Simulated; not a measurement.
**Cl₂FGeHO: single points with varied inputs**

Aim: run Cl₂FGeHO under a spread of inputs, and see what each costs and gives.

Method: the settings change from run to run; program: unnamed code, Gaussian basis.

### 1 The molecule

An earlier PBE0-D4 in a triple-zeta def2 set relaxation fixed the geometry.

SMILES `[OH][Ge]([F])([Cl])[Cl]`, 6 atoms, charge 0, spin multiplicity 1.

Atoms are counted from 1 here; the program's logs count them from 0.

Bond lengths: O1–Ge2 1.741 Å, O1–H6 0.962 Å, Ge2–F3 1.716 Å, Ge2–Cl4 2.116 Å, Ge2–Cl5 2.100 Å. Angles: Ge2–O1–H6 113.0°, O1–Ge2–F3 109.6°, O1–Ge2–Cl4 112.3°, O1–Ge2–Cl5 108.0°, F3–Ge2–Cl4 106.2°, F3–Ge2–Cl5 108.4°, Cl4–Ge2–Cl5 112.3°.

### 2 RPBE/6-31G*

This run has density fitting with def2-universal-jkfit, the search for lower states set to off.

The input, in.yaml:

```yaml
crystal:
  periodic: [false, false, false]
  atoms:
    - {symbol: O, position_ang: [-0.615381, 0.491569, 1.191404]}
    - {symbol: Ge, position_ang: [0.197460, 0.033571, -0.278044]}
    - {symbol: F, position_ang: [1.721399, -0.658354, 0.099095]}
    - {symbol: Cl, position_ang: [-0.868960, -1.440333, -1.358023]}
    - {symbol: Cl, position_ang: [0.521485, 1.773104, -1.408138]}
    - {symbol: H, position_ang: [-0.913903, -0.263557, 1.707507]}
basis:
  gaussian: {orbitals: "6-31G*", fitting: {mean_field: def2-universal-jkfit}}
hamiltonian: {xc: {name: RPBE}}
scf: {lower_state_search: off}
```

Run with:

```bash
> dft run in.yaml --threads 4 --pin off --events-out ev --progress --plain --max-ram 10444MiB
```

The log of the run:

```text
Functional definition: RPBE
  name "RPBE"
  cite "Hammer, Hansen & Nørskov, Phys. Rev. B 59, 7413 (1999) doi:10.1103/PhysRevB.59.7413"
  cite "Perdew, Burke & Ernzerhof, Phys. Rev. Lett. 77, 3865 (1996) doi:10.1103/PhysRevLett.77.3865"
  parameter kappa = 0.804
  parameter beta = 0.06672455060314922
  exchange = rpbe_x(kappa = kappa, mu = beta*pi^2/3)
  correlation = pbe_c(beta = beta)
these checks for a lower state are left out or cut short: stability, starts, cluster_reference, orbital_swaps, neighbouring_geometries, increment
694 factors; integrals over basis functions are off by at most 7.9e-2 eV
mean field evaluation 1: about -86326.2904 eV, gradient 6.4e1 eV
mean field evaluation 2: about -86286.2466 eV, gradient 1.5e2 eV
mean field evaluation 4: about -86332.6336 eV, gradient 1.3e1 eV
mean field evaluation 8: about -86332.9345 eV, gradient 5.9e-2 eV
mean field evaluation 16: about -86332.9373 eV, gradient 8.7e-6 eV
mean field -86332.93727560 eV, -3172.6769263116 hartree, gradient 8.7e-6 eV, S^2 0.000000; 0 other end points of the search recorded, 0 dependent functions left out
reference -86332.93731424 eV, -3172.6769277315 hartree; 42, 42 occupied and 63, 63 virtual orbitals, 694 factors
Total energy: -86332.93731424 eV, -3172.6769277315 hartree
Checks for a lower state left out: stability, starts, cluster_reference, orbital_swaps, neighbouring_geometries, increment
```

Wall time 0.25 s (4 threads of AMD EPYC 9R45, shared host).

### 3 SPW92/6-31G

Options: unrestricted orbitals, the search for lower states set to off.

Changes to in.yaml since step 2:

```diff
@@ -10,4 +10,6 @@
 basis:
-  gaussian: {orbitals: "6-31G*", fitting: {mean_field: def2-universal-jkfit}}
-hamiltonian: {xc: {name: RPBE}}
+  gaussian: {orbitals: 6-31G}
+magnetization: {spin_polarized: true, initial_magnetization: 0}
+hamiltonian: {xc: {name: SPW92}}
 scf: {lower_state_search: off}
+output: {forces: true}
```

Launched as before.

The log of the run, cut to the lines that bear on the results:

```text
Functional definition: SPW92
  name "SPW92"
  cite "Dirac, Proc. Camb. Phil. Soc. 26, 376 (1930) doi:10.1017/S0305004100016108"
  cite "Slater, Phys. Rev. 81, 385 (1951) doi:10.1103/PhysRev.81.385"
  cite "Perdew & Wang, Phys. Rev. B 45, 13244 (1992) doi:10.1103/PhysRevB.45.13244"
[...]
978 factors; their error is unknown
[...]
mean field -86135.74702594 eV, -3165.4303182969 hartree, gradient 3.8e-6 eV, S^2 0.000000; 0 other end points of the search recorded, 0 dependent functions left out
[...]
reference -86135.74706282 eV, -3165.4303196522 hartree; 42, 42 occupied and 33, 33 virtual orbitals, 978 factors
Total energy: -86135.74706282 eV, -3165.4303196522 hartree
Atom 0 at    -0.615381     0.491569     1.191404 Å, force     0.284012     0.767006    -0.581593 eV/Å
Atom 1 at     0.197460     0.033571    -0.278044 Å, force     0.084886     0.342733     0.702523 eV/Å
Atom 2 at     1.721399    -0.658354     0.099095 Å, force     0.806092    -0.379555     0.185881 eV/Å
Atom 3 at    -0.868960    -1.440333    -1.358023 Å, force    -0.727225    -0.982480    -0.725189 eV/Å
Atom 4 at     0.521485     1.773104    -1.408138 Å, force     0.168069     1.082670    -0.676031 eV/Å
Atom 5 at    -0.913903    -0.263557     1.707507 Å, force    -0.615834    -0.830375     1.094408 eV/Å
Dipole moment:    -0.274556    -0.229994     0.254183 e Å
Checks for a lower state left out: stability, starts, cluster_reference, orbital_swaps, neighbouring_geometries, increment
```

Wall time 0.3 s (4 threads of AMD EPYC 9R45, shared host).

Largest force 1.505 eV/Å, dipole 2.11 D, ⟨S²⟩ 0.000.

### 4 HF/def2-TZVPD

This run has unrestricted orbitals, high accuracy.

Changes to in.yaml since step 3:

```diff
@@ -10,6 +10,6 @@
 basis:
-  gaussian: {orbitals: 6-31G}
+  gaussian: {orbitals: def2-TZVPD}
 magnetization: {spin_polarized: true, initial_magnetization: 0}
-hamiltonian: {xc: {name: SPW92}}
-scf: {lower_state_search: off}
+hamiltonian: {xc: {name: HF}}
+accuracy: high
 output: {forces: true}
```

Same command.

The log of the run, cut to the lines that bear on the results:

```text
Functional definition: HF
  name "HF"
  cite "Fock, Z. Phys. 61, 126 (1930) doi:10.1007/BF01340294"
  parent pbe
[...]
3625 factors; integrals over basis functions are off by at most 4.5e-9 eV
[...]
mean field -86247.21688277 eV, -3169.5267599786 hartree, gradient 1.5e-8 eV, S^2 0.000000; 0 other end points of the search recorded, 0 dependent functions left out
[...]
reference -86247.21688277 eV, -3169.5267599786 hartree; 42, 42 occupied and 193, 193 virtual orbitals, 3625 factors
Total energy: -86247.21688277 eV, -3169.5267599786 hartree
Atom 0 at    -0.615381     0.491569     1.191404 Å, force     0.059760    -1.207548    -0.117708 eV/Å
Atom 1 at     0.197460     0.033571    -0.278044 Å, force     0.481333    -0.067539     0.608182 eV/Å
Atom 2 at     1.721399    -0.658354     0.099095 Å, force    -0.854774     0.375406    -0.182628 eV/Å
Atom 3 at    -0.868960    -1.440333    -1.358023 Å, force     0.054210     0.067748     0.081181 eV/Å
Atom 4 at     0.521485     1.773104    -1.408138 Å, force     0.017332    -0.041592     0.003450 eV/Å
Atom 5 at    -0.913903    -0.263557     1.707507 Å, force     0.242139     0.873526    -0.392476 eV/Å
Dipole moment:    -0.277679    -0.147984     0.127679 e Å
```

It took 9.5 s on 4 threads of AMD EPYC 9R45, shared host; peak memory 1.8 GiB.

Largest force 1.215 eV/Å, dipole 1.63 D, ⟨S²⟩ 0.000.

### 5 B3LYP/cc-pVDZ

Set apart from the defaults: charge +1, multiplicity 2.

Changes to in.yaml since step 4:

```diff
@@ -10,6 +10,5 @@
 basis:
-  gaussian: {orbitals: def2-TZVPD}
-magnetization: {spin_polarized: true, initial_magnetization: 0}
-hamiltonian: {xc: {name: HF}}
-accuracy: high
-output: {forces: true}
+  gaussian: {orbitals: cc-pVDZ}
+total_charge: 1
+magnetization: {spin_polarized: true, initial_magnetization: 1}
+hamiltonian: {xc: {name: B3LYP}}
```

The command is unchanged.

The log of the run, cut to the lines that bear on the results:

```text
Functional definition: B3LYP
  name "B3LYP"
  cite "Stephens, Devlin, Chabalowski & Frisch, J. Phys. Chem. 98, 11623 (1994) doi:10.1021/j100096a001"
  cite "Becke, Phys. Rev. A 38, 3098 (1988) doi:10.1103/PhysRevA.38.3098"
  cite "Lee, Yang & Parr, Phys. Rev. B 37, 785 (1988) doi:10.1103/PhysRevB.37.785"
  cite "Vosko, Wilk & Nusair, Can. J. Phys. 58, 1200 (1980) doi:10.1139/p80-159"
[...]
1017 factors; integrals over basis functions are off by at most 9.8e-4 eV
[...]
mean field -86337.23302469 eV, -3172.8347921789 hartree, gradient 1.1e-5 eV, S^2 0.755390; 9 other end points of the search recorded, 0 dependent functions left out
reference -86337.23324789 eV, -3172.8348003815 hartree; 42, 41 occupied and 54, 55 virtual orbitals, 1017 factors
Total energy: -86337.23324789 eV, -3172.8348003815 hartree
```

It took 5.5 s on 4 threads of AMD EPYC 9R45, shared host.

⟨S²⟩ 0.755.

### 6 B3LYP5/def2-mTZVP

Options: coordinates scaled by 1.12.

The input, in.yaml:

```yaml
crystal:
  periodic: [false, false, false]
  atoms:
    - {symbol: O, position_ang: [-0.689226, 0.550557, 1.334373]}
    - {symbol: Ge, position_ang: [0.221155, 0.037600, -0.311410]}
    - {symbol: F, position_ang: [1.927966, -0.737356, 0.110986]}
    - {symbol: Cl, position_ang: [-0.973235, -1.613173, -1.520986]}
    - {symbol: Cl, position_ang: [0.584063, 1.985876, -1.577115]}
    - {symbol: H, position_ang: [-1.023571, -0.295184, 1.912407]}
basis:
  gaussian: {orbitals: def2-mTZVP}
hamiltonian: {xc: {name: B3LYP5}}
```

The command is unchanged.

The log of the run, cut to the lines that bear on the results:

```text
Functional definition: B3LYP5
  name "B3LYP5"
  cite "Stephens, Devlin, Chabalowski & Frisch, J. Phys. Chem. 98, 11623 (1994) doi:10.1021/j100096a001"
  cite "Becke, Phys. Rev. A 38, 3098 (1988) doi:10.1103/PhysRevA.38.3098"
  cite "Lee, Yang & Parr, Phys. Rev. B 37, 785 (1988) doi:10.1103/PhysRevB.37.785"
  cite "Vosko, Wilk & Nusair, Can. J. Phys. 58, 1200 (1980) doi:10.1139/p80-159"
[...]
1101 factors; integrals over basis functions are off by at most 1.1e-3 eV
[...]
mean field -86341.61745227 eV, -3172.9959169206 hartree, gradient 2.2e-5 eV, S^2 0.000000; 0 other end points of the search recorded, 0 dependent functions left out
reference -86341.61770723 eV, -3172.9959262901 hartree; 42, 42 occupied and 84, 84 virtual orbitals, 1101 factors
Total energy: -86341.61770723 eV, -3172.9959262901 hartree
```

It took 0.8 s on 4 threads of AMD EPYC 9R45, shared host.

### 7 MP2/x2c-TZVPPall

Set apart from the defaults: multiplicity 3, density fitting with cc-pVTZ-jkfit, relativity set to none, high accuracy.

The input, in.yaml:

```yaml
crystal:
  periodic: [false, false, false]
  atoms:
    - {symbol: O, position_ang: [-0.615381, 0.491569, 1.191404]}
    - {symbol: Ge, position_ang: [0.197460, 0.033571, -0.278044]}
    - {symbol: F, position_ang: [1.721399, -0.658354, 0.099095]}
    - {symbol: Cl, position_ang: [-0.868960, -1.440333, -1.358023]}
    - {symbol: Cl, position_ang: [0.521485, 1.773104, -1.408138]}
    - {symbol: H, position_ang: [-0.913903, -0.263557, 1.707507]}
basis:
  gaussian: {orbitals: x2c-TZVPPall, fitting: {mean_field: cc-pVTZ-jkfit}}
magnetization: {spin_polarized: true, initial_magnetization: 2}
hamiltonian: {xc: {name: HF}, pseudopotentials: {relativity: none}}
correlation: {method: mp2}
accuracy: high
output: {forces: true}
```

Launched as before.

The log of the run, cut to the lines that bear on the results:

```text
Functional definition: HF
  name "HF"
  cite "Fock, Z. Phys. 61, 126 (1930) doi:10.1007/BF01340294"
  parent pbe
[...]
637 factors; integrals over basis functions are off by at most 1.4e0 eV
[...]
mean field -85965.61925832 eV, -3159.1782381537 hartree, gradient 2.5e-8 eV, S^2 2.009919; 21 other end points of the search recorded, 0 dependent functions left out
21 core orbitals not correlated: weight in the atoms' cores, before any rotation towards them, 1.000 or more for the frozen orbitals, at most 0.000 for the correlated occupied ones
reference -85965.61925832 eV, -3159.1782381537 hartree; 22, 20 occupied and 165, 167 virtual orbitals, 637 factors
second order -29.12056104 eV of doubles, -0.00000000 eV of singles
[...]
WARN: the results are in doubt because the basis set is contracted for relativity, which is off
Total energy: -85994.73981936 eV, -3160.2483990333 hartree
Atom 0 at    -0.615381     0.491569     1.191404 Å, force    -3.106466     3.564404     6.231571 eV/Å
Atom 1 at     0.197460     0.033571    -0.278044 Å, force     3.065576    -1.728554    -5.563850 eV/Å
Atom 2 at     1.721399    -0.658354     0.099095 Å, force     1.077549    -0.293638     0.269169 eV/Å
Atom 3 at    -0.868960    -1.440333    -1.358023 Å, force    -0.852921    -1.405060    -1.283035 eV/Å
Atom 4 at     0.521485     1.773104    -1.408138 Å, force     0.527012     1.331133    -1.095561 eV/Å
Atom 5 at    -0.913903    -0.263557     1.707507 Å, force    -0.710751    -1.468285     1.441705 eV/Å
Dipole moment:    -0.447258     0.062850     0.810506 e Å
In doubt: the basis set is contracted for relativity, which is off
```

Wall time 32 s (4 threads of AMD EPYC 9R45, shared host); peak memory 0.82 GiB.

Largest force 7.822 eV/Å, dipole 4.46 D, ⟨S²⟩ 2.010. The log holds a warning on this run.

### 8 PBE0/x2c-TZVPPall

This run has unrestricted orbitals, atoms shaken by 0.03 Å, D4 dispersion.

The input, in.yaml:

```yaml
crystal:
  periodic: [false, false, false]
  atoms:
    - {symbol: O, position_ang: [-0.611708, 0.461774, 1.210923]}
    - {symbol: Ge, position_ang: [0.204531, 0.031650, -0.272568]}
    - {symbol: F, position_ang: [1.754074, -0.694727, 0.050351]}
    - {symbol: Cl, position_ang: [-0.869470, -1.456715, -1.408728]}
    - {symbol: Cl, position_ang: [0.524108, 1.754854, -1.398462]}
    - {symbol: H, position_ang: [-0.897679, -0.210452, 1.698650]}
basis:
  gaussian: {orbitals: x2c-TZVPPall}
magnetization: {spin_polarized: true, initial_magnetization: 0}
hamiltonian: {xc: {name: PBE0}, dispersion: d4}
output: {forces: true}
```

Same command.

The log of the run, cut to the lines that bear on the results:

```text
Functional definition: PBE0
  name "PBE0"
  cite "Adamo & Barone, J. Chem. Phys. 110, 6158 (1999) doi:10.1063/1.478522"
  cite "Perdew, Burke & Ernzerhof, Phys. Rev. Lett. 77, 3865 (1996) doi:10.1103/PhysRevLett.77.3865"
  parent pbe
[...]
1396 factors; their error is unknown
[...]
mean field -87004.91109007 eV, -3197.3715085131 hartree, gradient 3.4e-5 eV, S^2 0.000000; 0 other end points of the search recorded, 0 dependent functions left out
[...]
reference -87004.91111289 eV, -3197.3715093520 hartree; 42, 42 occupied and 166, 166 virtual orbitals, 1396 factors
Total energy: -87005.06825281 eV, -3197.3772841375 hartree
Relativity: scalar
Atom 0 at    -0.611708     0.461774     1.210923 Å, force     2.083450     4.402963    -3.477585 eV/Å
Atom 1 at     0.204531     0.031650    -0.272568 Å, force     0.090260    -0.997319    -0.009326 eV/Å
Atom 2 at     1.754074    -0.694727     0.050351 Å, force    -0.669890     0.344754    -0.027161 eV/Å
Atom 3 at    -0.869470    -1.456715    -1.408728 Å, force     0.316630     0.499554     0.431501 eV/Å
Atom 4 at     0.524108     1.754854    -1.398462 Å, force     0.021455     0.215373    -0.053181 eV/Å
Atom 5 at    -0.897679    -0.210452     1.698650 Å, force    -1.841903    -4.465326     3.135752 eV/Å
Dipole moment:    -0.257771    -0.044432     0.160947 e Å
```

Wall time 2.6 s (4 threads of AMD EPYC 9R45, shared host); peak memory 0.92 GiB.

Largest force 5.985 eV/Å, dipole 1.48 D, ⟨S²⟩ 0.000.

### 9 RPA/def2-mTZVP

Options: atoms shaken by 0.15 Å, high accuracy.

The input, in.yaml:

```yaml
crystal:
  periodic: [false, false, false]
  atoms:
    - {symbol: O, position_ang: [-0.579669, 0.662942, 1.238872]}
    - {symbol: Ge, position_ang: [0.259671, -0.073850, -0.059401]}
    - {symbol: F, position_ang: [1.781386, -0.452680, -0.150398]}
    - {symbol: Cl, position_ang: [-0.923895, -1.305566, -1.283827]}
    - {symbol: Cl, position_ang: [0.369796, 1.867666, -1.289548]}
    - {symbol: H, position_ang: [-0.852604, -0.210346, 1.518161]}
basis:
  gaussian: {orbitals: def2-mTZVP}
hamiltonian: {xc: {name: HF}}
correlation: {method: rpa}
accuracy: high
```

Launched as before.

The log of the run:

```text
Functional definition: HF
  name "HF"
  cite "Fock, Z. Phys. 61, 126 (1930) doi:10.1007/BF01340294"
  parent pbe
  exchange = exact_x
  correlation = 0
2336 factors; integrals over basis functions are off by at most 6.3e-9 eV
mean field evaluation 1: about -86240.7666 eV, gradient 4.5e1 eV
mean field evaluation 2: about -86240.8107 eV, gradient 4.5e1 eV
mean field evaluation 4: about -86244.5283 eV, gradient 3.3e0 eV
mean field evaluation 8: about -86244.5588 eV, gradient 2.6e-1 eV
mean field evaluation 16: about -86244.5590 eV, gradient 1.7e-8 eV
mean field -86244.55903980 eV, -3169.4290860508 hartree, gradient 1.7e-8 eV, S^2 0.000000; 0 other end points of the search recorded, 0 dependent functions left out
21 core orbitals not correlated: weight in the atoms' cores, before any rotation towards them, 1.000 or more for the frozen orbitals, at most 0.000 for the correlated occupied ones
reference -86244.55903980 eV, -3169.4290860508 hartree; 21, 21 occupied and 84, 84 virtual orbitals, 2336 factors
Total energy: -86270.18082870 eV, -3170.3706694259 hartree
```

It took 2 s on 4 threads of AMD EPYC 9R45, shared host; peak memory 0.58 GiB.

### 10 PBE/def2-TZVPP

The input, in.yaml:

```yaml
crystal:
  periodic: [false, false, false]
  atoms:
    - {symbol: O, position_ang: [-0.615381, 0.491569, 1.191404]}
    - {symbol: Ge, position_ang: [0.197460, 0.033571, -0.278044]}
    - {symbol: F, position_ang: [1.721399, -0.658354, 0.099095]}
    - {symbol: Cl, position_ang: [-0.868960, -1.440333, -1.358023]}
    - {symbol: Cl, position_ang: [0.521485, 1.773104, -1.408138]}
    - {symbol: H, position_ang: [-0.913903, -0.263557, 1.707507]}
basis:
  gaussian: {orbitals: def2-TZVPP}
hamiltonian: {xc: {name: PBE}}
```

Launched as before.

The log of the run:

```text
Functional definition: PBE
  name "PBE"
  cite "Perdew, Burke & Ernzerhof, Phys. Rev. Lett. 77, 3865 (1996) doi:10.1103/PhysRevLett.77.3865"
  parent pbe
  parameter kappa = 0.804
  parameter beta = 0.06672455060314922
  exchange = pbe_x(kappa = kappa, mu = beta*pi^2/3)
  correlation = pbe_c(beta = beta)
1312 factors; their error is unknown
mean field evaluation 1: about -86319.1146 eV, gradient 7.6e1 eV
mean field evaluation 2: about -86263.1364 eV, gradient 1.8e2 eV
mean field evaluation 4: about -86327.1226 eV, gradient 1.7e1 eV
mean field evaluation 8: about -86327.5707 eV, gradient 1.2e-1 eV
mean field evaluation 16: about -86327.5452 eV, gradient 1.7e-4 eV
mean field -86327.54516108 eV, -3172.4787697580 hartree, gradient 6.6e-5 eV, S^2 0.000000; 0 other end points of the search recorded, 0 dependent functions left out
reference -86327.54519482 eV, -3172.4787709977 hartree; 42, 42 occupied and 166, 166 virtual orbitals, 1312 factors
Total energy: -86327.54519482 eV, -3172.4787709977 hartree
```

Run time: 0.7 s. Hardware: 4 threads of AMD EPYC 9R45, shared host.

### 11 All runs side by side

```
            level  charge  multiplicity  geometry  functions  energy (eV)    time
      RPBE/6-31G*       0             1   relaxed        105   -86332.937  0.25 s
      SPW92/6-31G       0             1   relaxed         75   -86135.747   0.3 s
    HF/def2-TZVPD       0             1   relaxed        235   -86247.217   9.5 s
    B3LYP/cc-pVDZ       1             2   relaxed         96   -86337.233   5.5 s
B3LYP5/def2-mTZVP       0             1    scaled        126   -86341.618   0.8 s
 MP2/x2c-TZVPPall       0             3   relaxed        208   -85994.740    32 s
PBE0/x2c-TZVPPall       0             1    shaken        208   -87005.068   2.6 s
   RPA/def2-mTZVP       0             1    shaken        126   -86270.181     2 s
   PBE/def2-TZVPP       0             1   relaxed        208   -86327.545   0.7 s
```

### 12 Summary of results

```
                                         quantity                   value
                                             runs                       9
                                         quickest     RPBE/6-31G*, 0.25 s
                                          slowest  MP2/x2c-TZVPPall, 32 s
spread of total energies, same state and geometry                197.2 eV
                  dipole, same state and geometry          1.63 to 2.11 D
```

**Reading.** MP2/x2c-TZVPPall took 126 times as long as RPBE/6-31G*. The jobs differ in tasks and options as well as level. At the PBE0-D4/def2-TZVP geometry and in the same state, the sound runs without point charges leave forces up to 1.51 eV/Å (SPW92/6-31G), against 6.0 eV/Å where the atoms were moved.
